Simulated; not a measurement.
# Rh: a line through an energy map, part 2 of 2

One line of a two-coordinate grid on Rh (Fm-3m, No. 225; 1 atom in the cell): c/a of the conventional cell is varied, at volume per atom = 11.11 Å³.

DFT LDA, scalar-relativistic, plane waves, PAW. The steps go on from the part before.

## 11. The run at (11.11 Å³, 1.080)

input.yaml

```yaml
crystal:
  lattice:
    - [0.0, 1.7260229357, 1.8646225774]
    - [1.7260229357, 0.0, 1.8646225774]
    - [1.7260229357, 1.7260229357, 0.0]
  atoms:
    - { symbol: Rh, position: [0.0, 0.0, 0.0] }
basis:
  ecutwfc: 420
kpoints:
  mp_grid: { grid: [22, 22, 22] }
hamiltonian:
  xc: lda
  pseudopotentials: { kind: paw, paw: { folder: soft_1 } }
scf:
  occupations: { method: gaussian, width: 0.15 }
output:
  forces: true
  stress: true
  eigenvalues: true
  write_density: true
  write_potential: true
  elf: true
  volumetric_format: npy
```

Command:

```
> dft run input.yaml --threads 1 --pin off --max-ram 2048MiB --backend cpu --events-out ev --progress --plain --runs-dir out
```

Standard output, cut to the lines that bear on the results:

```text
[...]
SCF converged after 6 iterations
Free energy (F): -6278.154088 eV
[...]
E sigma→0 (E₀):  -6278.148941 eV
Entropy (-TS):   -0.010294 eV (-10.294 meV/atom)
Fermi energy:    28.908782 eV
[...]
--- Forces (eV/Å), atoms counted from 1 ---
  atom   1  Rh     0.00000000     0.00000000     0.00000000
[...]
--- Stress (GPa, compression-positive) ---
       99.313176       0.000000       0.000000
        0.000000      99.313176       0.000000
        0.000000       0.000000      63.046965
  P = ⅓ Tr σ = 87.2244 GPa (872.244 kbar)
--- Band table (eV; the first three rows and the last of 834) ---
  k-point 0: bands = ["-50.5989", "-17.7620", "-17.6926", "-17.6926", "19.2682", "23.8694", "25.0366", "25.0366", "26.7702", "28.2532", "44.3286", "48.8046", "51.6846"]
[...]
```

It took 19 s on 1 thread of Arm Neoverse N1, shared host; peak memory 0.39 GiB.

The maps below are laid out on this run's own conventional cell (a, b, c = 2.441, 2.441, 3.729 Å).

Density in a lattice plane of the grid's cell (edges 2.44 and 3.73 Å, at 0.000 of the third edge), which holds Rh.

Ten even steps from ' ' (0.24 e/Å³) to '@' (14.95 e/Å³):
```
%%%%**==::..          ..::==**%%
**++==--..              ..--==++
----::..                  ..::--
......                      ....
                                
                                
                                
                                
                                
                                
                                
                                
                                
                                
                                
......                      ....
----::..                  ..::--
**++==--..              ..--==++
%%%%**==::..          ..::==**%%
@@@@##++--..          ..--++##@@
```
Columns run along the first of these edges and rows up along the second, over one cell in 16 and 20 even steps from the bottom left corner. Atoms in the plane (fractional): Rh at (0.00, 0.00).

ELF in the same plane.

Values, 12 rows by 8 columns:
```
0.73 0.67 0.50 0.29 0.26 0.29 0.50 0.67
0.60 0.52 0.33 0.24 0.27 0.24 0.33 0.52
0.32 0.28 0.23 0.27 0.30 0.27 0.23 0.28
0.21 0.23 0.26 0.28 0.27 0.28 0.26 0.23
0.21 0.23 0.25 0.25 0.26 0.25 0.25 0.23
0.20 0.21 0.24 0.25 0.26 0.25 0.24 0.21
0.21 0.23 0.25 0.25 0.26 0.25 0.25 0.23
0.21 0.23 0.26 0.28 0.27 0.28 0.26 0.23
0.32 0.28 0.23 0.27 0.30 0.27 0.23 0.28
0.60 0.52 0.33 0.24 0.27 0.24 0.33 0.52
0.73 0.67 0.50 0.29 0.26 0.29 0.50 0.67
0.77 0.72 0.58 0.34 0.26 0.34 0.58 0.72
```
Columns run along the first of these edges and rows up along the second, over one cell in 8 and 12 even steps from the bottom left corner. Atoms in the plane (fractional): Rh at (0.00, 0.00).

Both are smooth fields of the valence electrons: close to the nuclei they are not physical.

That is 541 meV/atom from the zero.

## 12. Point (11.11 Å³, 1.167)

input.yaml

```yaml
crystal:
  lattice:
    - [0.0, 1.6821745923, 1.9630977492]
    - [1.6821745923, 0.0, 1.9630977492]
    - [1.6821745923, 1.6821745923, 0.0]
  atoms:
    - { symbol: Rh, position: [0.0, 0.0, 0.0] }
basis:
  ecutwfc: 420
kpoints:
  mp_grid: { grid: [22, 22, 22] }
hamiltonian:
  xc: lda
  pseudopotentials: { kind: paw, paw: { folder: soft_1 } }
scf:
  occupations: { method: gaussian, width: 0.15 }
output:
  forces: true
  stress: true
  eigenvalues: true
```

Command:

```
> dft run input.yaml --threads 1 --pin off --max-ram 2048MiB --backend cpu --events-out ev --progress --plain --runs-dir out
```

Standard output, cut to the lines that bear on the results:

```text
Warning: <dir> the record states the generating functional pbe (its physics header spells it `PBE`), which answers neither for hamiltonian.xc's functional nor for the lda family's — results may be inconsistent (PPs are generated against a specific XC)
Warning: RAYON_NUM_THREADS=1 ignored (pool sized by the plan → 1); use --threads N
[...]
Pseudopotentials: kind: paw
Pseudopotential: Rh, paw, valence charge 17, recommended cutoff 420 eV (normal), <dir>
Functional definition: SPW92
[...]
Crystal: 1 atoms, lattice volume = 11.110 Å³
Basis set: ecut = 420 eV, 203 PW (Γ)
Bands: 13, of which v1, the nominal top of the filled ones, is band 9 counted from 1 (8 counted from 0)
Symmetry: 16 space group operations
Space group: I4/mmm (ITA 139), of the structure as read, at distance tolerance 2.2e-5 Å
k-points: 834 of 10648
[...]
SCF iter   1: F=—  HF=-6278.394505 eV  |F-HF|=—  |Δ(HF+E_count)|=         —  Δρ=1.18e-1  dr2=1.22e0  ethr=3.10e-3  ⟨swp⟩=5.0  Hψ=55891  notcnv=0
[...]
SCF iter   6: F=-6277.960598 eV  HF=-6277.960598 eV  |F-HF|=5.37e-9  |Δ(HF+E_count)|=   1.15e-7  Δρ=1.32e-5  dr2=8.13e-9  ethr=5.88e-10  ⟨swp⟩=6.0  Hψ=48059  notcnv=0
[...]
SCF converged after 6 iterations
Free energy (F): -6277.960598 eV
[...]
E sigma→0 (E₀):  -6277.954830 eV
Entropy (-TS):   -0.011537 eV (-11.537 meV/atom)
Fermi energy:    28.882452 eV
[...]
--- Forces (eV/Å), atoms counted from 1 ---
  atom   1  Rh     0.00000000     0.00000000     0.00000000
[...]
--- Stress (GPa, compression-positive) ---
      115.892695       0.000000       0.000000
        0.000000     115.892695       0.000000
        0.000000       0.000000      45.105091
  P = ⅓ Tr σ = 92.2968 GPa (922.968 kbar)
--- Band table (eV; the first three rows and the last of 834) ---
  k-point 0: bands = ["-50.5871", "-17.7813", "-17.6355", "-17.6355", "19.2797", "23.1442", "25.5911", "25.5911", "25.8851", "28.9161", "44.6671", "47.2888", "52.6856"]
[...]
```

Run time: 13 s. Hardware: 1 thread of Arm Neoverse N1, shared host; peak memory 0.38 GiB.

On the map this point reads 734 meV/atom.

## 13. The line in numbers

What follows sums up all 2 parts.

```
c/a of the conventional cell  step  energy (meV/atom)  slope (meV/atom per unit)  pressure (GPa)
                       0.629     3                890                       1897            94.5
                       0.680     5                991                       1484            95.8
                       0.734     6                992                      −1412            95.8
                       0.793     7                860                      −2829            93.3
                       0.857     8                680                      −2628            89.9
                       0.926     9                534                      −1513            86.9
                       1.000    10                477                          0            85.7
                       1.080    11                541                       1552            87.2
                       1.167    12                734                       2804            92.3
```

Energies count from the relaxed crystal. Slopes come from the forces (and the stress, where the cell changes), not from differences of energies.

| run | outcome |
| --- | --- |
| step 4, run with ecutwfc 22.0 Ry, xc_grid 1, lower_state_search light (against step 3) | +170.7 meV/atom; the pressure goes from 94.5 to 96.7 GPa |

What this shows: Along the line the energy is lowest at 1.000, 477 meV/atom from the zero. Energies and slopes round the minimum, fitted together, put the minimum at 0.9999, with a curvature of about 20000 meV/atom per (unit)². The highest point computed, at 0.734, lies 514 meV/atom above the lowest. This is one cut through a surface in two coordinates; the map's lowest point lies off it.
